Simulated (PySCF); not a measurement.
# FrBr: basis, grid and Hamiltonian, part 2 of 2

PySCF 2.14.0; each run moves one setting of the base script, with the edits that it forces. Earlier steps stand in the parts before.

## 4. Integration grid 5

Edit 2 changes integration grid: default → 5.

Contents of input.py:

```python
from pyscf import gto, dft
from pyscf.geomopt.geometric_solver import optimize

mol = gto.M(
    atom='Fr 0 0 0; Br 0 0 3.551',
    basis='crenbl',
    ecp={'Fr': 'crenbl', 'Br': 'crenbl'},
    charge=0,
    spin=0,
    verbose=4,
)
mf = dft.RKS(mol, xc='hcth407')
mf.grids.level = 5
mf.kernel()
g = mf.nuc_grad_method()
g.grid_response = True
mol_eq = optimize(g.as_scanner(), maxsteps=30)
print('optimised geometry (angstrom)')
print(mol_eq.tostring('raw'))
print('orbital energies (hartree):', mf.mo_energy[..., max(0, mol.nelec[1]-3):mol.nelec[0]+3].round(4))
```

Command:

```sh
$ OMP_NUM_THREADS=1 python input.py
```

The log of the run:

```text
[lines on the frontier levels of each cycle are left out]
[... 15 set-up lines left out, the same as in an earlier log ...]
number of NR pGTOs = 72
number of NR cGTOs = 72
[... 26 set-up lines left out, the same as in an earlier log ...]
grids dens level: 5
[... 5 set-up lines left out, the same as in an earlier log ...]
tot grids = 100088
init E= -150.80255838429
cycle= 1 E= -176.173129695275  delta_E= -25.4  |g|= 0.682  |ddm|= 43.5
cycle= 2 E= -174.152816274922  delta_E= 2.02  |g|=  1.9  |ddm|= 12.9
cycle= 3 E= -176.295655658898  delta_E= -2.14  |g|= 0.213  |ddm|= 12.8
cycle= 4 E= -176.310921301629  delta_E= -0.0153  |g|= 0.0794  |ddm|= 1.93
cycle= 5 E= -176.312559650684  delta_E= -0.00164  |g|= 0.0186  |ddm|= 0.376
cycle= 6 E= -176.312731462285  delta_E= -0.000172  |g|= 0.00373  |ddm|= 0.196
cycle= 7 E= -176.312735464212  delta_E= -4e-06  |g|= 0.000558  |ddm|= 0.0282
cycle= 8 E= -176.312735587074  delta_E= -1.23e-07  |g|= 0.00027  |ddm|= 0.00382
cycle= 9 E= -176.312735617284  delta_E= -3.02e-08  |g|= 2.15e-05  |ddm|= 0.00153
cycle= 10 E= -176.312735617639  delta_E= -3.55e-10  |g|= 4.51e-06  |ddm|= 0.0002
Extra cycle  E= -176.312735617633  delta_E= 5.74e-12  |g|= 6.62e-06  |ddm|= 0.000115
converged SCF energy = -176.312735617633
Create scanner for <class 'pyscf.grad.rks.Gradients'>
Create scanner for <class 'pyscf.dft.rks.RKS'>
input.py

Current date and time:

#|     Arguments passed to driver run_optimizer():      |#
logIni                    <dir>
maxiter                   30
----------------------------------------------------------
Custom engine selected.
Bonds will be generated from interatomic distances less than 1.20 times sum of covalent radii
6 internal coordinates being used (instead of 6 Cartesians)
Internal coordinate system (atoms numbered from 1):
Distance 1-2
Translation-X 1-2
Translation-Y 1-2
Translation-Z 1-2
Rotation-A 1-2
Rotation-B 1-2
Rotation-C 1-2
> ===== Optimization Info: ====
> Job type: Energy minimization
> Maximum number of optimization cycles: 30
> Initial / maximum trust radius (Angstrom): 0.100 / 0.300
> Convergence Criteria:
> Will converge when all 5 criteria are reached:
>  |Delta-E| < 1.00e-06
>  RMS-Grad  < 3.00e-04
>  Max-Grad  < 4.50e-04
>  RMS-Disp  < 1.20e-03
>  Max-Disp  < 1.80e-03
> === End Optimization Info ===

Geometry optimization cycle 1
Cartesian coordinates (Angstrom)
 Atom        New coordinates             dX        dY        dZ
  Fr   0.000000   0.000000   0.000000    0.000000  0.000000  0.000000
  Br   0.000000   0.000000   3.551000    0.000000  0.000000  0.000000

WARN: Mole.unit (angstrom) is changed to Bohr

New geometry
   1 Fr     0.000000000000   0.000000000000   0.000000000000 AA    0.000000000000   0.000000000000   0.000000000000 Bohr
   2 Br     0.000000000000   0.000000000000   3.551000000000 AA    0.000000000000   0.000000000000   6.710417468331 Bohr

******** <class 'pyscf.scf.hf.RKS_Scanner'> ********
method = RKS_Scanner
initial guess = minao
damping factor = 0
level_shift factor = 0
DIIS = <class 'pyscf.scf.diis.CDIIS'>
diis_start_cycle = 1
diis_space = 8
diis_damp = 0
SCF conv_tol = 1e-09
SCF conv_tol_grad = None
SCF max_cycles = 50
direct_scf = True
direct_scf_tol = 1e-13
XC library pyscf.dft.libxc version 7.0.0
    S. Lehtola, C. Steigemann, M. J.T. Oliveira, and M. A.L. Marques.,  SoftwareX 7, 1–5 (2018)
XC functionals = hcth407
    A. D. Boese and N. C. Handy.,  J. Chem. Phys. 114, 5497 (2001)
radial grids:
    Treutler-Ahlrichs [JCP 102, 346 (1995); DOI:10.1063/1.469408] (M4) radial grids

becke partition: Becke, JCP 88, 2547 (1988); DOI:10.1063/1.454033
pruning grids: <function nwchem_prune>
grids dens level: 5
symmetrized grids: False
atomic radii adjust function: <function treutler_atomic_radii_adjust>
small_rho_cutoff = 0
Set gradient conv threshold to 3.16228e-05
tot grids = 100088
init E= -176.312735617633
cycle= 1 E= -176.312735617596  delta_E= 3.72e-11  |g|= 1.13e-05  |ddm|= 9.5e-05
Extra cycle  E= -176.312735617489  delta_E= 1.07e-10  |g|= 1.91e-05  |ddm|= 0.000169
converged SCF energy = -176.312735617489

******** <class 'pyscf.grad.rhf.Gradients_Scanner'> for <class 'pyscf.scf.hf.RKS_Scanner'> ********
unit = Eh/Bohr
grid_response = True
--------------- RKS_Scanner gradients ---------------
         x                y                z
0 Fr    -0.0000000000    -0.0000000000    -0.0126460985
1 Br     0.0000000000     0.0000000000     0.0126460985
----------------------------------------------
cycle 1: E = -176.312735617  dE = -176.313  norm(grad) = 0.0178843
Step    0 : Gradient = 1.265e-02/1.265e-02 (rms/max) Energy = -176.3127356175
Hessian Eigenvalues: 1.73307e-02 5.00000e-02 5.00000e-02 ... 5.00000e-02 5.00000e-02 5.00000e-02

Geometry optimization cycle 2
Cartesian coordinates (Angstrom)
 Atom        New coordinates             dX        dY        dZ
  Fr   0.000000   0.000000   0.100000    0.000000  0.000000  0.100000
  Br  -0.000000  -0.000000   3.451000   -0.000000 -0.000000 -0.100000
New geometry
   1 Fr     0.000000000000   0.000000000000   0.100000000003 AA    0.000000000000   0.000000000000   0.188972612463 Bohr
   2 Br    -0.000000000000  -0.000000000000   3.450999999997 AA   -0.000000000000  -0.000000000000   6.521444855868 Bohr

******** <class 'pyscf.scf.hf.RKS_Scanner'> ********
method = RKS_Scanner
initial guess = minao
damping factor = 0
level_shift factor = 0
DIIS = <class 'pyscf.scf.diis.CDIIS'>
diis_start_cycle = 1
diis_space = 8
diis_damp = 0
SCF conv_tol = 1e-09
SCF conv_tol_grad = None
SCF max_cycles = 50
direct_scf = True
direct_scf_tol = 1e-13
XC library pyscf.dft.libxc version 7.0.0
    S. Lehtola, C. Steigemann, M. J.T. Oliveira, and M. A.L. Marques.,  SoftwareX 7, 1–5 (2018)
XC functionals = hcth407
    A. D. Boese and N. C. Handy.,  J. Chem. Phys. 114, 5497 (2001)
radial grids:
    Treutler-Ahlrichs [JCP 102, 346 (1995); DOI:10.1063/1.469408] (M4) radial grids

becke partition: Becke, JCP 88, 2547 (1988); DOI:10.1063/1.454033
pruning grids: <function nwchem_prune>
grids dens level: 5
symmetrized grids: False
atomic radii adjust function: <function treutler_atomic_radii_adjust>
small_rho_cutoff = 0
Set gradient conv threshold to 3.16228e-05
tot grids = 100088
init E= -176.325321267055
cycle= 1 E= -176.315984423972  delta_E= 0.00934  |g|= 0.031  |ddm|= 0.345
cycle= 2 E= -176.315548291108  delta_E= 0.000436  |g|= 0.0461  |ddm|= 0.36
cycle= 3 E= -176.316451419476  delta_E= -0.000903  |g|= 0.00408  |ddm|= 0.223
cycle= 4 E= -176.316455061698  delta_E= -3.64e-06  |g|= 0.00122  |ddm|= 0.00937
cycle= 5 E= -176.316455691655  delta_E= -6.3e-07  |g|= 0.000126  |ddm|= 0.00966
cycle= 6 E= -176.316455695236  delta_E= -3.58e-09  |g|= 4.06e-05  |ddm|= 0.000632
cycle= 7 E= -176.316455695952  delta_E= -7.16e-10  |g|= 4.19e-06  |ddm|= 0.000523
Extra cycle  E= -176.316455695949  delta_E= 2.19e-12  |g|= 4.5e-06  |ddm|= 3.76e-05
converged SCF energy = -176.316455695949

******** <class 'pyscf.grad.rhf.Gradients_Scanner'> for <class 'pyscf.scf.hf.RKS_Scanner'> ********
unit = Eh/Bohr
grid_response = True
--------------- RKS_Scanner gradients ---------------
         x                y                z
0 Fr     0.0000000000     0.0000000000    -0.0061615527
1 Br    -0.0000000000    -0.0000000000     0.0061615527
----------------------------------------------
cycle 2: E = -176.316455696  dE = -0.00372008  norm(grad) = 0.00871375
Step    1 : Displace = 1.000e-01/1.000e-01 (rms/max) Trust = 1.000e-01 (=) Grad = 6.162e-03/6.162e-03 (rms/max) E (change) = -176.3164556959 (-3.720e-03) Quality = 1.050
Hessian Eigenvalues: 1.71574e-02 5.00000e-02 5.00000e-02 ... 5.00000e-02 5.00000e-02 5.00000e-02

Geometry optimization cycle 3
Cartesian coordinates (Angstrom)
 Atom        New coordinates             dX        dY        dZ
  Fr  -0.000000  -0.000000   0.195019   -0.000000 -0.000000  0.095019
  Br   0.000000   0.000000   3.355981    0.000000  0.000000 -0.095019
New geometry
   1 Fr    -0.000000000000  -0.000000000000   0.195019033140 AA   -0.000000000000  -0.000000000000   0.368532561712 Bohr
   2 Br     0.000000000000   0.000000000000   3.355980966860 AA    0.000000000000   0.000000000000   6.341884906618 Bohr

******** <class 'pyscf.scf.hf.RKS_Scanner'> ********
method = RKS_Scanner
initial guess = minao
damping factor = 0
level_shift factor = 0
DIIS = <class 'pyscf.scf.diis.CDIIS'>
diis_start_cycle = 1
diis_space = 8
diis_damp = 0
SCF conv_tol = 1e-09
SCF conv_tol_grad = None
SCF max_cycles = 50
direct_scf = True
direct_scf_tol = 1e-13
XC library pyscf.dft.libxc version 7.0.0
    S. Lehtola, C. Steigemann, M. J.T. Oliveira, and M. A.L. Marques.,  SoftwareX 7, 1–5 (2018)
XC functionals = hcth407
    A. D. Boese and N. C. Handy.,  J. Chem. Phys. 114, 5497 (2001)
radial grids:
    Treutler-Ahlrichs [JCP 102, 346 (1995); DOI:10.1063/1.469408] (M4) radial grids

becke partition: Becke, JCP 88, 2547 (1988); DOI:10.1063/1.454033
pruning grids: <function nwchem_prune>
grids dens level: 5
symmetrized grids: False
atomic radii adjust function: <function treutler_atomic_radii_adjust>
small_rho_cutoff = 0
Set gradient conv threshold to 3.16228e-05
tot grids = 100088
init E= -176.326505575606
cycle= 1 E= -176.316319091099  delta_E= 0.0102  |g|= 0.0303  |ddm|= 0.35
cycle= 2 E= -176.315956477576  delta_E= 0.000363  |g|= 0.0441  |ddm|= 0.375
cycle= 3 E= -176.316761879272  delta_E= -0.000805  |g|= 0.00354  |ddm|= 0.215
cycle= 4 E= -176.316764663688  delta_E= -2.78e-06  |g|= 0.00103  |ddm|= 0.00879
cycle= 5 E= -176.316765071951  delta_E= -4.08e-07  |g|= 0.000118  |ddm|= 0.00837
cycle= 6 E= -176.316765075497  delta_E= -3.55e-09  |g|= 3.92e-05  |ddm|= 0.000527
cycle= 7 E= -176.316765076127  delta_E= -6.3e-10  |g|= 3.37e-06  |ddm|= 0.000453
Extra cycle  E= -176.316765076128  delta_E= -4.26e-13  |g|= 2.34e-06  |ddm|= 2.61e-05
converged SCF energy = -176.316765076128

******** <class 'pyscf.grad.rhf.Gradients_Scanner'> for <class 'pyscf.scf.hf.RKS_Scanner'> ********
unit = Eh/Bohr
grid_response = True
--------------- RKS_Scanner gradients ---------------
         x                y                z
0 Fr     0.0000000000     0.0000000000     0.0057634384
1 Br    -0.0000000000    -0.0000000000    -0.0057634384
----------------------------------------------
cycle 3: E = -176.316765076  dE = -0.00030938  norm(grad) = 0.00815073
Step    2 : Displace = 9.502e-02/9.502e-02 (rms/max) Trust = 1.414e-01 (+) Grad = 5.763e-03/5.763e-03 (rms/max) E (change) = -176.3167650761 (-3.094e-04) Quality = 0.280
Hessian Eigenvalues: 3.32062e-02 5.00000e-02 5.00000e-02 ... 5.00000e-02 5.00000e-02 5.00000e-02

Geometry optimization cycle 4
Cartesian coordinates (Angstrom)
 Atom        New coordinates             dX        dY        dZ
  Fr  -0.000000  -0.000000   0.149096    0.000000 -0.000000 -0.045923
  Br   0.000000   0.000000   3.401904   -0.000000  0.000000  0.045923
New geometry
   1 Fr    -0.000000000000  -0.000000000000   0.149095616033 AA   -0.000000000000  -0.000000000000   0.281749880675 Bohr
   2 Br     0.000000000000   0.000000000000   3.401904383967 AA    0.000000000000   0.000000000000   6.428667587655 Bohr

******** <class 'pyscf.scf.hf.RKS_Scanner'> ********
method = RKS_Scanner
initial guess = minao
damping factor = 0
level_shift factor = 0
DIIS = <class 'pyscf.scf.diis.CDIIS'>
diis_start_cycle = 1
diis_space = 8
diis_damp = 0
SCF conv_tol = 1e-09
SCF conv_tol_grad = None
SCF max_cycles = 50
direct_scf = True
direct_scf_tol = 1e-13
XC library pyscf.dft.libxc version 7.0.0
    S. Lehtola, C. Steigemann, M. J.T. Oliveira, and M. A.L. Marques.,  SoftwareX 7, 1–5 (2018)
XC functionals = hcth407
    A. D. Boese and N. C. Handy.,  J. Chem. Phys. 114, 5497 (2001)
radial grids:
    Treutler-Ahlrichs [JCP 102, 346 (1995); DOI:10.1063/1.469408] (M4) radial grids

becke partition: Becke, JCP 88, 2547 (1988); DOI:10.1063/1.454033
pruning grids: <function nwchem_prune>
grids dens level: 5
symmetrized grids: False
atomic radii adjust function: <function treutler_atomic_radii_adjust>
small_rho_cutoff = 0
Set gradient conv threshold to 3.16228e-05
tot grids = 100088
init E= -176.313785013155
cycle= 1 E= -176.317047362673  delta_E= -0.00326  |g|= 0.0143  |ddm|= 0.178
cycle= 2 E= -176.316934799218  delta_E= 0.000113  |g|= 0.0224  |ddm|= 0.213
cycle= 3 E= -176.317152120057  delta_E= -0.000217  |g|= 0.00173  |ddm|= 0.124
cycle= 4 E= -176.317152809266  delta_E= -6.89e-07  |g|= 0.000475  |ddm|= 0.00543
cycle= 5 E= -176.317152893621  delta_E= -8.44e-08  |g|= 7.1e-05  |ddm|= 0.00382
cycle= 6 E= -176.317152895183  delta_E= -1.56e-09  |g|= 1.82e-05  |ddm|= 0.000399
cycle= 7 E= -176.317152895328  delta_E= -1.45e-10  |g|= 2.14e-06  |ddm|= 0.000225
Extra cycle  E= -176.317152895328  delta_E=    0  |g|= 1.4e-06  |ddm|= 1e-05
converged SCF energy = -176.317152895328

******** <class 'pyscf.grad.rhf.Gradients_Scanner'> for <class 'pyscf.scf.hf.RKS_Scanner'> ********
unit = Eh/Bohr
grid_response = True
--------------- RKS_Scanner gradients ---------------
         x                y                z
0 Fr    -0.0000000000    -0.0000000000    -0.0009714549
1 Br     0.0000000000     0.0000000000     0.0009714549
----------------------------------------------
cycle 4: E = -176.317152895  dE = -0.000387819  norm(grad) = 0.00137384
Step    3 : Displace = 4.592e-02/4.592e-02 (rms/max) Trust = 1.414e-01 (=) Grad = 9.715e-04/9.715e-04 (rms/max) E (change) = -176.3171528953 (-3.878e-04) Quality = 0.775
Hessian Eigenvalues: 3.88032e-02 5.00000e-02 5.00000e-02 ... 5.00000e-02 5.00000e-02 5.00000e-02

Geometry optimization cycle 5
Cartesian coordinates (Angstrom)
 Atom        New coordinates             dX        dY        dZ
  Fr  -0.000000  -0.000000   0.155720    0.000000  0.000000  0.006624
  Br   0.000000   0.000000   3.395280   -0.000000 -0.000000 -0.006624
New geometry
   1 Fr    -0.000000000000  -0.000000000000   0.155719704330 AA   -0.000000000000  -0.000000000000   0.294267593382 Bohr
   2 Br     0.000000000000   0.000000000000   3.395280295670 AA    0.000000000000   0.000000000000   6.416149874949 Bohr

******** <class 'pyscf.scf.hf.RKS_Scanner'> ********
method = RKS_Scanner
initial guess = minao
damping factor = 0
level_shift factor = 0
DIIS = <class 'pyscf.scf.diis.CDIIS'>
diis_start_cycle = 1
diis_space = 8
diis_damp = 0
SCF conv_tol = 1e-09
SCF conv_tol_grad = None
SCF max_cycles = 50
direct_scf = True
direct_scf_tol = 1e-13
XC library pyscf.dft.libxc version 7.0.0
    S. Lehtola, C. Steigemann, M. J.T. Oliveira, and M. A.L. Marques.,  SoftwareX 7, 1–5 (2018)
XC functionals = hcth407
    A. D. Boese and N. C. Handy.,  J. Chem. Phys. 114, 5497 (2001)
radial grids:
    Treutler-Ahlrichs [JCP 102, 346 (1995); DOI:10.1063/1.469408] (M4) radial grids

becke partition: Becke, JCP 88, 2547 (1988); DOI:10.1063/1.454033
pruning grids: <function nwchem_prune>
grids dens level: 5
symmetrized grids: False
atomic radii adjust function: <function treutler_atomic_radii_adjust>
small_rho_cutoff = 0
Set gradient conv threshold to 3.16228e-05
tot grids = 100088
init E= -176.317731618718
cycle= 1 E= -176.317164075443  delta_E= 0.000568  |g|= 0.00209  |ddm|= 0.0252
cycle= 2 E= -176.317161939215  delta_E= 2.14e-06  |g|= 0.00318  |ddm|= 0.0285
cycle= 3 E= -176.317166253204  delta_E= -4.31e-06  |g|= 0.000254  |ddm|= 0.0167
cycle= 4 E= -176.317166267619  delta_E= -1.44e-08  |g|= 7.16e-05  |ddm|= 0.000674
cycle= 5 E= -176.317166269604  delta_E= -1.98e-09  |g|= 9.16e-06  |ddm|= 0.000583
cycle= 6 E= -176.317166269627  delta_E= -2.32e-11  |g|= 2.65e-06  |ddm|= 4.9e-05
Extra cycle  E= -176.317166269625  delta_E= 2.5e-12  |g|= 3.42e-06  |ddm|= 5.26e-05
converged SCF energy = -176.317166269625

******** <class 'pyscf.grad.rhf.Gradients_Scanner'> for <class 'pyscf.scf.hf.RKS_Scanner'> ********
unit = Eh/Bohr
grid_response = True
--------------- RKS_Scanner gradients ---------------
         x                y                z
0 Fr     0.0000000000    -0.0000000000    -0.0001273516
1 Br    -0.0000000000     0.0000000000     0.0001273516
----------------------------------------------
cycle 5: E = -176.31716627  dE = -1.33743e-05  norm(grad) = 0.000180102
Step    4 : Displace = 6.624e-03/6.624e-03 (rms/max) Trust = 2.000e-01 (+) Grad = 1.274e-04/1.274e-04 (rms/max) E (change) = -176.3171662696 (-1.337e-05) Quality = 1.100
Hessian Eigenvalues: 3.37164e-02 5.00000e-02 5.00000e-02 ... 5.00000e-02 5.00000e-02 5.00000e-02

Geometry optimization cycle 6
Cartesian coordinates (Angstrom)
 Atom        New coordinates             dX        dY        dZ
  Fr  -0.000000  -0.000000   0.156719   -0.000000  0.000000  0.000999
  Br   0.000000   0.000000   3.394281    0.000000 -0.000000 -0.000999
New geometry
   1 Fr    -0.000000000000  -0.000000000000   0.156719093952 AA   -0.000000000000  -0.000000000000   0.296156166060 Bohr
   2 Br     0.000000000000   0.000000000000   3.394280906047 AA    0.000000000000   0.000000000000   6.414261302270 Bohr

******** <class 'pyscf.scf.hf.RKS_Scanner'> ********
method = RKS_Scanner
initial guess = minao
damping factor = 0
level_shift factor = 0
DIIS = <class 'pyscf.scf.diis.CDIIS'>
diis_start_cycle = 1
diis_space = 8
diis_damp = 0
SCF conv_tol = 1e-09
SCF conv_tol_grad = None
SCF max_cycles = 50
direct_scf = True
direct_scf_tol = 1e-13
XC library pyscf.dft.libxc version 7.0.0
    S. Lehtola, C. Steigemann, M. J.T. Oliveira, and M. A.L. Marques.,  SoftwareX 7, 1–5 (2018)
XC functionals = hcth407
    A. D. Boese and N. C. Handy.,  J. Chem. Phys. 114, 5497 (2001)
radial grids:
    Treutler-Ahlrichs [JCP 102, 346 (1995); DOI:10.1063/1.469408] (M4) radial grids

becke partition: Becke, JCP 88, 2547 (1988); DOI:10.1063/1.454033
pruning grids: <function nwchem_prune>
grids dens level: 5
symmetrized grids: False
atomic radii adjust function: <function treutler_atomic_radii_adjust>
small_rho_cutoff = 0
Set gradient conv threshold to 3.16228e-05
tot grids = 100088
init E= -176.3172506786
cycle= 1 E= -176.317166371401  delta_E= 8.43e-05  |g|= 0.000312  |ddm|= 0.00378
cycle= 2 E= -176.317166324105  delta_E= 4.73e-08  |g|= 0.000473  |ddm|= 0.00428
cycle= 3 E= -176.317166419785  delta_E= -9.57e-08  |g|= 3.82e-05  |ddm|= 0.0025
cycle= 4 E= -176.31716642011  delta_E= -3.25e-10  |g|= 1.08e-05  |ddm|= 0.000103
Extra cycle  E= -176.317166420065  delta_E= 4.49e-11  |g|= 1.49e-05  |ddm|= 0.000175
converged SCF energy = -176.317166420065

******** <class 'pyscf.grad.rhf.Gradients_Scanner'> for <class 'pyscf.scf.hf.RKS_Scanner'> ********
unit = Eh/Bohr
grid_response = True
--------------- RKS_Scanner gradients ---------------
         x                y                z
0 Fr    -0.0000000000     0.0000000000     0.0000005302
1 Br     0.0000000000    -0.0000000000    -0.0000005302
----------------------------------------------
cycle 6: E = -176.31716642  dE = -1.5044e-07  norm(grad) = 7.49886e-07
Step    5 : Displace = 9.994e-04/9.994e-04 (rms/max) Trust = 2.828e-01 (+) Grad = 5.302e-07/5.302e-07 (rms/max) E (change) = -176.3171664201 (-1.504e-07) Quality = 0.625
Hessian Eigenvalues: 3.37164e-02 5.00000e-02 5.00000e-02 ... 5.00000e-02 5.00000e-02 5.00000e-02
Converged! =D

    #| If this code has benefited your research, please support us by citing: |#
    #| Wang, L.-P.; Song, C.C. (2016) "Geometry optimization made simple with |#
    #| translation and rotation coordinates", J. Chem, Phys. 144, 214108.     |#
    #|                                     |#
optimised geometry (angstrom)
Fr         -0.00000000       -0.00000000        0.15671909
Br          0.00000000        0.00000000        3.39428091
orbital energies (hartree): [-0.1618 -0.1516 -0.1516 -0.0883 -0.0327 -0.0327]
```

It took 31 s on 1 thread of Arm Neoverse V2, shared host; peak memory 0.77 GiB.

Result: at the starting geometry E(SCF) = -176.312736 Eh (no change), 10 cycles, optimised bond 3.238 Å in 6 steps; the optimisation lowers the energy by 0.121 eV.

Along the way:

```
step  energy from step 1 (hartree)
   1                      0.000000
   2                     -0.003720
   3                     -0.004029
   4                     -0.004417
   5                     -0.004431
   6                     -0.004431
```

The bond:

```
   bond  before (Å)  after (Å)  change (Å)
Fr1–Br2       3.551      3.238      -0.313
```

## 5. All runs together

The summary covers parts 1 to 2.

```
                   run  E(SCF) (hartree)  from base (eV)  cycles  gap (eV)  functions            after the SCF
                  base       -176.312736               0      10      1.72         72  bond 3.234 Å, -0.121 eV
Cartesian functions on       -176.322028         -0.2529      11      1.74         80  bond 3.234 Å, -0.120 eV
    integration grid 5       -176.312736          0.0000      10      1.72         72  bond 3.238 Å, -0.121 eV
```

SCF columns refer to the geometry typed in the script.

Wall time on 1 thread of Arm Neoverse V2, shared host, start-up included: base 18 s; Cartesian functions on 20 s; integration grid 5 31 s.

What this shows: With integration grid 5 the SCF ends at the base energy.
